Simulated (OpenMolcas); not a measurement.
# Ho²⁺ among point charges: CASSCF levels and susceptibility

How does a field of 6 point charges split the states of Ho²⁺, and what χT follows?

The numbers are computed with OpenMolcas 26.06 (state-averaged CASSCF, spin-orbit coupling by RASSI with atomic mean-field integrals), except any that are marked as measured or tabulated.

## (1) The system

| Item | Value |
| --- | --- |
| Species | Ho²⁺ (holmium, Z = 67, 65 electrons) |
| Basis | ANO-RCC-VTZP [8s7p5d3f2g1h], 104 functions |
| Scalar Hamiltonian | DKH2, point nucleus |
| Inactive shells | 1s 2s 2p 3s 3p 3d 4s 4p 4d 5s 5p |
| Active space | 11 electrons in 7 orbitals (4f) |
| Some configurations of this space | 4f¹¹ |
| Orbitals | optimised for the highest spin of each parity, averaged over all roots |

The outer shells:

4f11
```
4f [↑↓][↑↓][↑↓][↑↓][↑ ][↑ ][↑ ]
```

The ion sits among 6 point charges of -1 e arranged as a trigonal antiprism (D3d), 3.21 Å from the ion, with a polar angle of 49.8° against the regular 54.74°.

Each step is its own input file, run in one work folder so that later steps find the files of earlier ones. Labels, J, g values, rates, χT and fits are worked out afterwards by a script from the matrices that RASSI stores. The input lists half of the charges; inversion (Group=XYZ) makes the rest.

## (2) Basis and integrals

a.inp

```
&GATEWAY
Coord
1

Ho 0.0 0.0 0.0
Basis=ANO-RCC-VTZP
Group=XYZ
NoMove
AngMom=0.0 0.0 0.0
AMFI
XField
3 Angstrom 0
0.000000 2.452125 2.071517 -1.000000
2.123603 -1.226063 2.071517 -1.000000
2.123603 1.226063 -2.071517 -1.000000
&SEWARD
```

Log:

```text
Basis set label: HO.ANO-RCC...8S7P5D3F2G1H.

      Electronic valence basis set:
      ------------------
      Associated Effective Charge  67.000000 au
      Associated Actual Charge     67.000000 au
      Nuclear Model: Point charge

      Shell  nPrim  nBasis  Cartesian Spherical Contaminant
         s      25       8        X
         p      22       7        X
         d      15       5                 X
         f      11       3                 X
         g       4       2                 X
         h       2       1                 X
                  Relativistic Douglas-Kroll-Hess integrals:
                    - DKH order of Hamiltonian: 2
                    - DKH order of Properties : 0
                  Atomic mean-field integrals
```

## (3) CASSCF: quartets of odd parity, 35 roots

a.inp

```
&RASSCF
FileOrb=start.orb
Symmetry=2
Spin=4
nActEl=11 0 0
Inactive=15 12
Ras2=0 7
CIRoot=35 35 1
SDav=35
CIMx=300
Iter=120 100
PrWF=0.3
OrbListing=Nothing
MaxOrb=0
>>> COPY $Project.JobIph JOB001
```

start.orb holds the contracted functions of the basis, ordered by shell, or the orbitals of the step before.

Log, cut to the lines that bear on the results:

```text
[...]
      Number of active orbitals                  7
[...]
      Spin quantum number                      1.5
[...]
      Active orbitals                            0   7
[...]
      Number of CSFs                            35
      Number of root(s) required                35
[...]
      Convergence after 11 iterations
[...]
      Natural orbitals and occupation numbers for root  1
      sym 2:   1.737634   1.331181   1.331181   1.212461   1.831503   1.831502   1.724537
      Natural orbitals and occupation numbers for root  2
      sym 2:   1.788513   1.423373   1.212155   1.575486   1.963801   1.424453   1.612219
      Natural orbitals and occupation numbers for root  3
      sym 2:   1.621528   1.424151   1.580224   1.216690   1.409404   1.963141   1.784863
::    RASSCF root number  1 Total energy: -12606.23389650
::    RASSCF root number  2 Total energy: -12606.23386023
::    RASSCF root number  3 Total energy: -12606.23386023
[...]
::    RASSCF root number 27 Total energy: -12606.11351691
::    RASSCF root number 28 Total energy: -12606.11325594
::    RASSCF root number 29 Total energy: -12606.11325425
::    RASSCF root number 30 Total energy: -12606.11325425
```

## (4) Reference wave functions, doublets of odd parity, 112 roots

a.inp

```
&RASSCF
FileOrb=start.orb
Symmetry=2
Spin=2
nActEl=11 0 0
Inactive=15 12
Ras2=0 7
CIRoot=112 112 1
SDav=112
CIMx=300
Iter=120 100
PrWF=0.3
OrbListing=Nothing
MaxOrb=0
CIOnly
>>> COPY $Project.JobIph JOB002
```

Log, cut to the lines that bear on the results:

```text
[...]
      Number of active orbitals                  7
[...]
      Spin quantum number                      0.5
[...]
      Active orbitals                            0   7
[...]
      Number of CSFs                           112
      Number of root(s) required               112
[...]
      Natural orbitals and occupation numbers for root  1
      sym 2:   1.608381   1.561347   1.542770   1.574539   1.542430   1.562238   1.608295
      Natural orbitals and occupation numbers for root  2
      sym 2:   1.608381   1.562236   1.542436   1.574539   1.542763   1.561348   1.608295
      Natural orbitals and occupation numbers for root  3
      sym 2:   1.570152   1.569085   1.585300   1.505004   1.591424   1.593191   1.585845
::    RASSCF root number  1 Total energy: -12606.15890123
::    RASSCF root number  2 Total energy: -12606.15890123
::    RASSCF root number  3 Total energy: -12606.15888173
[...]
::    RASSCF root number 27 Total energy: -12606.12085774
::    RASSCF root number 28 Total energy: -12606.12056825
::    RASSCF root number 29 Total energy: -12606.12056825
::    RASSCF root number 30 Total energy: -12606.12024108
```

CIOnly: the orbitals of an earlier block are kept, and only the CI is solved.

## (5) State interaction with spin-orbit coupling

a.inp

```
&RASSI
NrOfJobIphs=2 35 73
1 2 3 4 5 6 7 8 9 10 11 12 13 14 15 16 17 18 19 20 21 22 23 24 25 26 27
28 29 30 31 32 33 34 35
1 2 3 4 5 6 7 8 9 10 11 12 13 14 15 16 17 18 19 20 21 22 23 24 25 26 27
28 29 30 31 32 33 34 35 36 37 38 39 40 41 42 43 44 45 46 47 48 49 50 51
52 53 54 55 56 57 58 59 60 61 62 63 64 65 66 67 68 69 70 71 72 73
IphNames
JOB001
JOB002
EJob
SpinOrbit
DIPRint=1.0
SOCoupling=1000.0
Subsets=2
Property=9
'ANGMOM' 1 'ANGMOM' 2 'ANGMOM' 3 'MLTPL  1' 1 'MLTPL  1' 2 'MLTPL  1' 3
'AMFI' 1 'AMFI' 2 'AMFI' 3
SOProperty=3
'ANGMOM' 1 'ANGMOM' 2 'ANGMOM' 3
```

Log:

```text
SPIN-FREE ENERGIES:
  (Shifted by EMIN (a.u.) =     -12606.2338965009)

 SF State       Relative EMIN(au)   Rel lowest level(eV)    D:o, cm**(-1)      L_eff

     1             0.0000000000        0.0000000000              0.0000         6.0
     2             0.0000362723        0.0009870197              7.9609         6.0
     3             0.0000362723        0.0009870197              7.9609         6.0
     4             0.0001379583        0.0037540378             30.2784         6.0
     5             0.0001379583        0.0037540378             30.2784         6.0
     6             0.0002877564        0.0078302504             63.1552         6.0
     7             0.0002904038        0.0079022893             63.7363         6.0
     8             0.0004735199        0.0128851319            103.9256         6.0
     9             0.0004735199        0.0128851319            103.9256         6.0
    10             0.0006063091        0.0164985116            133.0695         6.0
    11             0.0006063091        0.0164985116            133.0695         6.0
    12             0.0006717670        0.0182797102            147.4358         6.0
    13             0.0006721509        0.0182901591            147.5201         6.0
    36             0.0749952741        2.0407253694          16459.5601         5.0
    37             0.0749952741        2.0407253694          16459.5601         5.0
    38             0.0750147667        2.0412557921          16463.8383         5.0
    39             0.0750147667        2.0412557921          16463.8383         5.0
    40             0.0750615548        2.0425289610          16474.1071         5.0
    41             0.0750708746        2.0427825656          16476.1525         5.0
    42             0.0751236252        2.0442179816          16487.7299         5.0
    43             0.0751236252        2.0442179816          16487.7299         5.0
    44             0.0751654446        2.0453559446          16496.9082         5.0
    45             0.0751654446        2.0453559446          16496.9082         5.0
    46             0.0751807566        2.0457726056          16500.2688         5.0
    14             0.0762352209        2.0744660411          16731.6970         3.0
    15             0.0762593311        2.0751221141          16736.9886         3.0
    16             0.0767305187        2.0879437802          16840.4023         0.0
    17             0.0767969743        2.0897521311          16854.9876         3.0
    18             0.0767969743        2.0897521311          16854.9876         3.0
    19             0.0769835428        2.0948289179          16895.9347         3.0
    20             0.0769835435        2.0948289371          16895.9348         3.0
    21             0.0770169803        2.0957387974          16903.2734         3.0
    47             0.0996070201        2.7104450981          21861.2140         4.0
    48             0.0996070201        2.7104450981          21861.2140         4.0
    49             0.0998445148        2.7169076558          21913.3381         4.0
    50             0.0998486181        2.7170193145          21914.2387         4.0
    51             0.1000786570        2.7232789910          21964.7264         4.0
    52             0.1000786570        2.7232789910          21964.7264         4.0
    53             0.1002454174        2.7278167712          22001.3260         4.0
    54             0.1002454174        2.7278167712          22001.3260         4.0
Eigenvalues of complex Hamiltonian:
   -----------------------------------
  (Shifted by EMIN (a.u.) =     -12606.2338965009)

 SO State       Relative EMIN(au)   Rel lowest level(eV)    D:o, cm**(-1)     J-value

     1            -0.0308068884        0.0000000000              0.0000         7.4
     2            -0.0308068884        0.0000000000              0.0000         7.4
     3            -0.0307626726        0.0012031728              9.7042         7.3
     4            -0.0307626726        0.0012031728              9.7042         7.3
     5            -0.0306788459        0.0034842123             28.1021         7.0
     6            -0.0306788459        0.0034842123             28.1021         7.0
     7            -0.0305643334        0.0066002573             53.2347         6.6
     8            -0.0305643334        0.0066002573             53.2347         6.6
     9            -0.0304306313        0.0102384774             82.5789         6.0
    10            -0.0304306313        0.0102384774             82.5789         6.0
    11            -0.0302923712        0.0140007250            112.9235         5.4
    12            -0.0302923712        0.0140007250            112.9235         5.4
    13            -0.0301940780        0.0166754210            134.4963         4.3
    14            -0.0301940780        0.0166754210            134.4963         4.3
    15            -0.0301411076        0.0181168167            146.1220         2.6
    16            -0.0301411076        0.0181168167            146.1220         2.6
    17            -0.0055195140        0.6881045117           5549.9372         6.4
    18            -0.0055195140        0.6881045117           5549.9372         6.4
    19            -0.0054711828        0.6894196708           5560.5446         6.3
    20            -0.0054711828        0.6894196708           5560.5446         6.3
    21            -0.0053801268        0.6918974305           5580.5291         6.0
    22            -0.0053801268        0.6918974305           5580.5291         6.0
    23            -0.0052572974        0.6952397898           5607.4871         5.5
    24            -0.0052572974        0.6952397898           5607.4871         5.5
    25            -0.0051211349        0.6989449594           5637.3713         4.9
    26            -0.0051211349        0.6989449594           5637.3713         4.9
    27            -0.0050045655        0.7021169742           5662.9553         3.9
    28            -0.0050045655        0.7021169742           5662.9553         3.9
    29            -0.0049258194        0.7042597641           5680.2381         2.2
    30            -0.0049258194        0.7042597641           5680.2381         2.2
    31             0.0107366848        1.1304582153           9117.7604         5.5
    32             0.0107366848        1.1304582153           9117.7604         5.5
    33             0.0107883009        1.1318627602           9129.0888         5.3
    34             0.0107883009        1.1318627602           9129.0888         5.3
    35             0.0108838275        1.1344621735           9150.0545         4.9
    36             0.0108838275        1.1344621735           9150.0545         4.9
    37             0.0110064076        1.1377977458           9176.9577         4.4
    38             0.0110064076        1.1377977458           9176.9577         4.4
    39             0.0111263999        1.1410629042           9203.2930         3.5
    40             0.0111263999        1.1410629042           9203.2930         3.5
    41             0.0112217486        1.1436574747           9224.2196         2.0
Weights of the five most important spin-orbit-free states for each spin-orbit state.

 SO State  Total energy (au)           Spin-free states, spin, and weights
 -------------------------------------------------------------------------------------------------------
    1        -0.030807       1 1.5  0.4170    2 1.5  0.2393    3 1.5  0.2393    4 1.5  0.0395    5 1.5  0.0395
    2        -0.030807       1 1.5  0.4170    2 1.5  0.2393    3 1.5  0.2393    4 1.5  0.0395    5 1.5  0.0395
    3        -0.030763       3 1.5  0.2304    2 1.5  0.2304    1 1.5  0.1855    4 1.5  0.1407    5 1.5  0.1407
    4        -0.030763       3 1.5  0.2304    2 1.5  0.2304    1 1.5  0.1855    4 1.5  0.1407    5 1.5  0.1407
    5        -0.030679       5 1.5  0.2373    4 1.5  0.2373    3 1.5  0.1331    2 1.5  0.1331    7 1.5  0.1025
    6        -0.030679       5 1.5  0.2373    4 1.5  0.2373    3 1.5  0.1331    2 1.5  0.1331    7 1.5  0.1025
    7        -0.030564       6 1.5  0.2294    7 1.5  0.2235    5 1.5  0.1839    4 1.5  0.1839    8 1.5  0.0691
    8        -0.030564       6 1.5  0.2294    7 1.5  0.2235    5 1.5  0.1839    4 1.5  0.1839    8 1.5  0.0691
    9        -0.030431       6 1.5  0.2455    7 1.5  0.2435    9 1.5  0.2021    8 1.5  0.2021   11 1.5  0.0392
   10        -0.030431       6 1.5  0.2455    7 1.5  0.2435    9 1.5  0.2021    8 1.5  0.2021   11 1.5  0.0392
   11        -0.030292       8 1.5  0.3015    9 1.5  0.3015   10 1.5  0.1699   11 1.5  0.1699   12 1.5  0.0164
   12        -0.030292       8 1.5  0.3015    9 1.5  0.3015   10 1.5  0.1699   11 1.5  0.1699   12 1.5  0.0164
```

These steps took 24 s in all on 1 thread, shared host.

Spin-free states, with their symmetry labels:

| state | degeneracy | E (cm-1) | free-ion L (%) |
| --- | --- | --- | --- |
| 4A1 | 1 | 0 | I (100) |
| 4E | 2 | 8 | I (100) |
| 4E | 2 | 30 | I (100) |
| 4A1 | 1 | 63 | I (100) |
| 4A2 | 1 | 64 | I (100) |
| 4E | 2 | 104 | I (100) |
| 4E | 2 | 133 | I (100) |
| quartet | 2 | 147 | I (100) |
| 2E | 2 | 16460 | H (100) |
| 2E | 2 | 16464 | H (100) |
| 2A2 | 1 | 16474 | H (100) |
| 2A1 | 1 | 16476 | H (100) |
| 2E | 2 | 16488 | H (100) |
| 2E | 2 | 16497 | H (100) |
| 2A2 | 1 | 16500 | H (100) |
| 4A2 | 1 | 16732 | F (100) |
| 4A1 | 1 | 16737 | F (100) |
| 4A1 | 1 | 16840 | S (100) |
| 4E | 2 | 16855 | F (100) |
| 4E | 2 | 16896 | F (100) |
| 4A2 | 1 | 16903 | F (100) |
| 2E | 2 | 21861 | G (100) |
| 2A1 | 1 | 21913 | G (100) |
| 2A2 | 1 | 21914 | G (100) |

With spin-orbit coupling:

```
E (cm-1)  Degeneracy  Label  2S+1     J  abs mJ (%)                g
     0.0           2   E1/2     4  7.50    1/2 (94)   1.22 9.54 9.54
     9.7           2   E3/2     4  7.50    3/2 (96)   0.00 0.00 3.87
    28.1           2   E1/2     4  7.50    5/2 (93)   0.05 0.05 6.09
    53.2           2   E1/2     4  7.50    7/2 (92)   0.10 0.10 8.52
    82.6           2   E3/2     4  7.50    9/2 (91)  0.00 0.00 10.88
   112.9           2   E1/2     4  7.50   11/2 (96)  0.01 0.01 12.87
   134.5           2   E1/2     4  7.50   13/2 (95)  0.01 0.01 15.21
   146.1           2   E3/2     4  7.50   15/2 (95)  0.00 0.00 17.61
    5550           2   E1/2     4  6.50    1/2 (95)   1.11 7.72 7.72
    5561           2   E3/2     4  6.50    3/2 (97)   0.00 0.00 3.50
    5581           2   E1/2     4  6.50    5/2 (95)   0.31 0.31 5.55
    5607           2   E1/2     4  6.50    7/2 (95)   0.35 0.35 7.72
    5637           2   E3/2     4  6.50    9/2 (97)   0.00 0.00 9.80
    5663           2   E1/2     4  6.50   11/2 (98)  0.01 0.01 12.01
    5680           2   E1/2     4  6.50   13/2 (98)  0.01 0.01 14.26
    9118           2   E1/2     4  5.50    1/2 (97)   0.98 5.84 5.84
    9129           2   E3/2     4  5.50    3/2 (99)   0.00 0.00 3.02
    9150           2   E1/2     4  5.50    5/2 (97)   0.17 0.17 4.85
    9177           2   E1/2     4  5.50    7/2 (98)   0.19 0.19 6.73
    9203           2   E3/2     4  5.50    9/2 (99)   0.00 0.00 8.69
    9224           2   E1/2     4  5.50   11/2 (99)  0.00 0.00 10.68
   11611           2   E1/2     4  4.50    1/2 (97)   0.80 3.83 3.83
   11628           2   E3/2     4  4.50    3/2 (97)   0.00 0.00 2.43
   11659           2   E1/2     4  4.50    5/2 (99)   0.02 0.02 3.78
```

The table of states holds 24 of 67 computed; the rest, higher up, is left out. Principal g values are given for doublets only; a zero marks a field direction without first-order Zeeman splitting.

Powder χT (cm³ K/mol): 7.34 at 2 K, 9.11 at 5 K, 10.20 at 10 K, 10.83 at 20 K, 11.24 at 50 K, 11.38 at 100 K, 11.41 at 150 K, 11.43 at 200 K, 11.44 at 250 K, 11.44 at 300 K.

## (6) Outcome

```
                                            quantity                              value
                                              method                             CASSCF
                              spin-free ground state    4A1, 1-fold in its orbital part
first state of the same spin within the active space                    4E at 7.96 cm⁻¹
                                        lowest level  2-fold E1/2, g = 1.22, 9.54, 9.54
                                          next level                           9.7 cm⁻¹
                                         χT at 300 K                    11.44 cm³ K/mol
                           effective moment at 300 K                            9.57 μB
```

The spin-free ground state (4A1) comes to 100 % from free-ion I terms and keeps the highest spin of the shell. The doublets rest on orbitals optimised for another spin in at least one step, which raises them against the optimised states. Not all states of the active space went into the spin-orbit step. High states of lower spin are left out of the spin-orbit mixing, and CASSCF puts spin-flip levels too high. Point charges carry no covalency, so the field is a model and not that of real ligands.
